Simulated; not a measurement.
**The palladium atom (singlet): density functionals in def2-QZVPP**

What do functionals of several rungs give for the palladium atom (singlet)?

Method: def2-QZVPP, all electrons in the functionals, frozen cores in the correlation of double hybrids and RPA; program: unnamed code, Gaussian basis.

Plan: SPW92, PBE, BLYP, revPBE, r2SCAN, B97M-V, PBE0, B3LYP, r2SCANh, r2SCAN0, BHLYP, CAM-B3LYP, wB97X-V, wB97M-V, HSE06, B2PLYP, PBE-QIDH.

2 further runs of the same task are left out: 2 set aside as unsound or not needed.

## (1) The atom

A free atom, in its lowest state of this spin that the program finds. No spin-orbit coupling is included. Elements past krypton take def2 core potentials.

1 atom, charge 0, spin multiplicity 1.

No dispersion term is added; B97M-V, wB97X-V, wB97M-V hold VV10 nonlocal correlation. B3LYP takes the VWN-RPA correlation. HSE06 is the plane-wave form.

## (2) SPW92 (restricted)

in.yaml

```yaml
crystal:
  periodic: [false, false, false]
  atoms:
    - {symbol: Pd, position_ang: [0.000000, 0.000000, 0.000000]}
basis:
  gaussian: {orbitals: "def2-QZVPP.json"}
hamiltonian: {xc: {name: SPW92}}
```

Run with:

```console
dft run in.yaml --threads 1 --pin off --events-out ev --progress --plain --max-ram 2611MiB
```

Log:

```text
Functional definition: SPW92
  name "SPW92"
  cite "Dirac, Proc. Camb. Phil. Soc. 26, 376 (1930) doi:10.1017/S0305004100016108"
  cite "Slater, Phys. Rev. 81, 385 (1951) doi:10.1103/PhysRev.81.385"
  cite "Perdew & Wang, Phys. Rev. B 45, 13244 (1992) doi:10.1103/PhysRevB.45.13244"
  exchange = slater_x
  correlation = pw_c
402 factors; their error is unknown
mean field evaluation 1: about -3467.8082 eV, gradient 5.8e1 eV
mean field evaluation 2: about -3157.9263 eV, gradient 2.6e2 eV
mean field evaluation 4: about -3458.9424 eV, gradient 7.2e1 eV
mean field evaluation 8: about -3472.9888 eV, gradient 8.4e-2 eV
mean field evaluation 16: about -3472.9872 eV, gradient 3.7e-5 eV
mean field evaluation 32: about -3467.4813 eV, gradient 4.8e-2 eV
mean field -3472.98717472 eV, -127.6299245957 hartree, gradient 3.7e-5 eV, S^2 0.000000; 4 other end points of the search recorded, 0 dependent functions left out
reference -3472.98719290 eV, -127.6299252638 hartree; 9, 9 occupied and 79, 79 virtual orbitals, 402 factors
Total energy: -3472.98719290 eV, -127.6299252638 hartree
```

It took 1.5 s on 1 thread of Intel Xeon, shared host.

## (3) PBE (restricted)

in.yaml: that of step 2 with these lines changed.

```diff
@@ -6,2 +6,3 @@
   gaussian: {orbitals: "def2-QZVPP.json"}
-hamiltonian: {xc: {name: SPW92}}
+hamiltonian: {xc: {name: PBE}}
+output: {orbitals: {seedname: orbitals}}
```

Launched as before.

Log:

```text
Functional definition: PBE
  name "PBE"
  cite "Perdew, Burke & Ernzerhof, Phys. Rev. Lett. 77, 3865 (1996) doi:10.1103/PhysRevLett.77.3865"
  parent pbe
  parameter kappa = 0.804
  parameter beta = 0.06672455060314922
  exchange = pbe_x(kappa = kappa, mu = beta*pi^2/3)
  correlation = pbe_c(beta = beta)
402 factors; their error is unknown
mean field evaluation 1: about -3473.6541 eV, gradient 6.5e1 eV
mean field evaluation 2: about -3144.3281 eV, gradient 2.8e2 eV
mean field evaluation 4: about -3464.8146 eV, gradient 7.6e1 eV
mean field evaluation 8: about -3479.9328 eV, gradient 9.6e-2 eV
mean field evaluation 16: about -3479.9312 eV, gradient 5.4e-5 eV
mean field evaluation 32: about -3474.4151 eV, gradient 2.8e-3 eV
mean field -3479.93119524 eV, -127.8851126430 hartree, gradient 5.4e-5 eV, S^2 0.000000; 5 other end points of the search recorded, 0 dependent functions left out
reference -3479.93121420 eV, -127.8851133398 hartree; 9, 9 occupied and 79, 79 virtual orbitals, 402 factors
Total energy: -3479.93121420 eV, -127.8851133398 hartree
```

Wall time 3 s (1 thread of Intel Xeon, shared host).

## (4) BLYP (restricted)

in.yaml

```yaml
crystal:
  periodic: [false, false, false]
  atoms:
    - {symbol: Pd, position_ang: [0.000000, 0.000000, 0.000000]}
basis:
  gaussian: {orbitals: "def2-QZVPP.json"}
hamiltonian: {xc: {name: BLYP}}
```

The command is unchanged.

Log:

```text
Functional definition: BLYP
  name "BLYP"
  cite "Becke, Phys. Rev. A 38, 3098 (1988) doi:10.1103/PhysRevA.38.3098"
  cite "Lee, Yang & Parr, Phys. Rev. B 37, 785 (1988) doi:10.1103/PhysRevB.37.785"
  parameter beta = 0.0042
  parameter a = 0.04918
  parameter b = 0.132
  parameter c = 0.2533
  parameter d = 0.349
  exchange = b88_x(beta = beta)
  correlation = lyp_c(a = a, b = b, c = c, d = d)
402 factors; their error is unknown
mean field evaluation 1: about -3472.4192 eV, gradient 6.6e1 eV
mean field evaluation 2: about -3140.9621 eV, gradient 2.8e2 eV
mean field evaluation 4: about -3463.8170 eV, gradient 7.7e1 eV
mean field evaluation 8: about -3478.8539 eV, gradient 5.3e-1 eV
mean field evaluation 16: about -3478.8534 eV, gradient 1.3e-4 eV
mean field evaluation 32: about -3473.6726 eV, gradient 4.6e-1 eV
mean field -3478.85343415 eV, -127.8455056535 hartree, gradient 4.2e-5 eV, S^2 0.000000; 4 other end points of the search recorded, 0 dependent functions left out
reference -3478.85361628 eV, -127.8455123468 hartree; 9, 9 occupied and 79, 79 virtual orbitals, 402 factors
Total energy: -3478.85361628 eV, -127.8455123468 hartree
```

Run time: 3.4 s. Hardware: 1 thread of Intel Xeon, shared host.

## (5) revPBE (restricted)

in.yaml: that of step 4 with these lines changed.

```diff
@@ -6,2 +6,2 @@
   gaussian: {orbitals: "def2-QZVPP.json"}
-hamiltonian: {xc: {name: BLYP}}
+hamiltonian: {xc: {name: revPBE}}
```

The command is unchanged.

Log, shortened:

```text
Functional definition: revPBE
  name "revPBE"
  cite "Zhang & Yang, Phys. Rev. Lett. 80, 890 (1998) doi:10.1103/PhysRevLett.80.890"
  cite "Perdew, Burke & Ernzerhof, Phys. Rev. Lett. 77, 3865 (1996) doi:10.1103/PhysRevLett.77.3865"
[...]
402 factors; their error is unknown
[...]
mean field -3481.24027704 eV, -127.9332205119 hartree, gradient 6.6e-5 eV, S^2 0.000000; 5 other end points of the search recorded, 0 dependent functions left out
reference -3481.24030072 eV, -127.9332213822 hartree; 9, 9 occupied and 79, 79 virtual orbitals, 402 factors
Total energy: -3481.24030072 eV, -127.9332213822 hartree
```

It took 3.8 s on 1 thread of Intel Xeon, shared host.

## (6) r2SCAN (restricted)

in.yaml: that of step 5 with these lines changed.

```diff
@@ -6,2 +6,2 @@
   gaussian: {orbitals: "def2-QZVPP.json"}
-hamiltonian: {xc: {name: revPBE}}
+hamiltonian: {xc: {name: r2SCAN}}
```

The command is unchanged.

Log:

```text
Functional definition: r2SCAN
  name "r2SCAN"
  cite "Furness, Kaplan, Ning, Perdew & Sun, J. Phys. Chem. Lett. 11, 8208 (2020) doi:10.1021/acs.jpclett.0c02405"
  cite "Furness, Kaplan, Ning, Perdew & Sun, J. Phys. Chem. Lett. 11, 9248 (2020) doi:10.1021/acs.jpclett.0c03077"
  parent r2scan
  parameter k0 = 0.174
  parameter k1 = 0.065
  parameter a1 = 4.9479
  exchange = r2scan_x(k0 = k0, k1 = k1, a1 = a1)
  correlation = r2scan_c
402 factors; their error is unknown
mean field evaluation 1: about -3474.0024 eV, gradient 6.6e1 eV
mean field evaluation 2: about -3145.8196 eV, gradient 2.7e2 eV
mean field evaluation 4: about -3479.7129 eV, gradient 2.0e1 eV
mean field evaluation 8: about -3480.3006 eV, gradient 8.9e-2 eV
mean field evaluation 16: about -3469.5296 eV, gradient 5.8e1 eV
mean field -3480.30057512 eV, -127.8986871033 hartree, gradient 2.3e-5 eV, S^2 0.000000; 1 other end points of the search recorded, 0 dependent functions left out
reference -3480.30058049 eV, -127.8986873004 hartree; 9, 9 occupied and 79, 79 virtual orbitals, 402 factors
Total energy: -3480.30058049 eV, -127.8986873004 hartree
```

It took 2.9 s on 1 thread of Intel Xeon, shared host.

## (7) B97M-V (restricted)

in.yaml: that of step 6 with these lines changed.

```diff
@@ -6,2 +6,2 @@
   gaussian: {orbitals: "def2-QZVPP.json"}
-hamiltonian: {xc: {name: r2SCAN}}
+hamiltonian: {xc: {name: B97M-V}}
```

Same command.

Log, shortened:

```text
Functional definition: B97M-V
  name "B97M-V"
  cite "Mardirossian & Head-Gordon, J. Chem. Phys. 142, 074111 (2015) doi:10.1063/1.4907719"
  cite "Becke, J. Chem. Phys. 107, 8554 (1997) doi:10.1063/1.475007"
  cite "Vydrov & Van Voorhis, J. Chem. Phys. 133, 244103 (2010) doi:10.1063/1.3521275"
  # Of w^i u^j: cxij and so on, Table III.
[...]
  gx(w, u) = cx00 + cx01*u + cx02*u^2 + (cx10 + cx11*u)*w
  gss(w, u) = css00 + css02*u^2 + css10*w + (css32*w^3 + css42*w^4)*u^2
  gos(w, u) = cos00 + cos01*u + cos03*u^3 + cos10*w + cos32*w^3*u^2
[...]
      + integral(e_c_pw_mod_opposite_spin*gos(b97_w_opposite, b97_u_opposite)) + vv10(b, c)
402 factors; their error is unknown
[...]
mean field -3478.94158046 eV, -127.8487449708 hartree, gradient 2.3e-6 eV, S^2 0.000000; 3 other end points of the search recorded, 0 dependent functions left out
reference -3478.94160826 eV, -127.8487459921 hartree; 9, 9 occupied and 79, 79 virtual orbitals, 402 factors
Total energy: -3478.94160826 eV, -127.8487459921 hartree
```

It took 5.5 s on 1 thread of Intel Xeon, shared host.

## (8) PBE0 (restricted)

in.yaml: that of step 7 with these lines changed.

```diff
@@ -6,2 +6,3 @@
   gaussian: {orbitals: "def2-QZVPP.json"}
-hamiltonian: {xc: {name: B97M-V}}
+hamiltonian: {xc: {name: PBE0}}
+output: {orbitals: {seedname: orbitals}}
```

Same command.

Log:

```text
Functional definition: PBE0
  name "PBE0"
  cite "Adamo & Barone, J. Chem. Phys. 110, 6158 (1999) doi:10.1063/1.478522"
  cite "Perdew, Burke & Ernzerhof, Phys. Rev. Lett. 77, 3865 (1996) doi:10.1103/PhysRevLett.77.3865"
  parent pbe
  parameter a = 0.25
  parameter kappa = 0.804
  parameter beta = 0.06672455060314922
  exchange = (1 - a)*pbe_x(kappa = kappa, mu = beta*pi^2/3) + a*exact_x
  correlation = pbe_c(beta = beta)
444 factors; their error is unknown
mean field evaluation 1: about -3473.3595 eV, gradient 6.4e1 eV
mean field evaluation 2: about -3149.4733 eV, gradient 2.6e2 eV
mean field evaluation 4: about -3478.9580 eV, gradient 1.5e1 eV
mean field evaluation 8: about -3479.2643 eV, gradient 6.5e-2 eV
mean field -3479.26426619 eV, -127.8606034524 hartree, gradient 3.2e-5 eV, S^2 0.000000; 0 other end points of the search recorded, 0 dependent functions left out
reference -3479.26428148 eV, -127.8606040145 hartree; 9, 9 occupied and 79, 79 virtual orbitals, 444 factors
Total energy: -3479.26428148 eV, -127.8606040145 hartree
```

Wall time 1 s (1 thread of Intel Xeon, shared host).

## (9) B3LYP (restricted)

in.yaml

```yaml
crystal:
  periodic: [false, false, false]
  atoms:
    - {symbol: Pd, position_ang: [0.000000, 0.000000, 0.000000]}
basis:
  gaussian: {orbitals: "def2-QZVPP.json"}
hamiltonian: {xc: {name: B3LYP}}
```

The command is unchanged.

Log, shortened:

```text
Functional definition: B3LYP
  name "B3LYP"
  cite "Stephens, Devlin, Chabalowski & Frisch, J. Phys. Chem. 98, 11623 (1994) doi:10.1021/j100096a001"
  cite "Becke, Phys. Rev. A 38, 3098 (1988) doi:10.1103/PhysRevA.38.3098"
  cite "Lee, Yang & Parr, Phys. Rev. B 37, 785 (1988) doi:10.1103/PhysRevB.37.785"
  cite "Vosko, Wilk & Nusair, Can. J. Phys. 58, 1200 (1980) doi:10.1139/p80-159"
[...]
426 factors; their error is unknown
[...]
mean field -3480.88023328 eV, -127.9199891477 hartree, gradient 1.6e-5 eV, S^2 0.000000; 0 other end points of the search recorded, 0 dependent functions left out
reference -3480.88037514 eV, -127.9199943608 hartree; 9, 9 occupied and 79, 79 virtual orbitals, 426 factors
Total energy: -3480.88037514 eV, -127.9199943608 hartree
```

It took 1.3 s on 1 thread of Intel Xeon, shared host.

## (10) r2SCANh (restricted)

in.yaml: that of step 9 with these lines changed.

```diff
@@ -6,2 +6,2 @@
   gaussian: {orbitals: "def2-QZVPP.json"}
-hamiltonian: {xc: {name: B3LYP}}
+hamiltonian: {xc: {name: r2SCANh}}
```

Same command.

Log, shortened:

```text
Functional definition: r2SCANh
  name "r2SCANh"
  cite "Bursch, Neugebauer, Ehlert & Grimme, J. Chem. Phys. 156, 134105 (2022) doi:10.1063/5.0086040"
  cite "Furness, Kaplan, Ning, Perdew & Sun, J. Phys. Chem. Lett. 11, 8208 (2020) doi:10.1021/acs.jpclett.0c02405"
  cite "Furness, Kaplan, Ning, Perdew & Sun, J. Phys. Chem. Lett. 11, 9248 (2020) doi:10.1021/acs.jpclett.0c03077"
  parent r2scan
[...]
402 factors; their error is unknown
[...]
mean field -3479.87936903 eV, -127.8832080647 hartree, gradient 2.6e-5 eV, S^2 0.000000; 0 other end points of the search recorded, 0 dependent functions left out
reference -3479.87937399 eV, -127.8832082470 hartree; 9, 9 occupied and 79, 79 virtual orbitals, 402 factors
Total energy: -3479.87937399 eV, -127.8832082470 hartree
```

Wall time 1.8 s (1 thread of Intel Xeon, shared host).

(Part 1 of 2 ends here.)
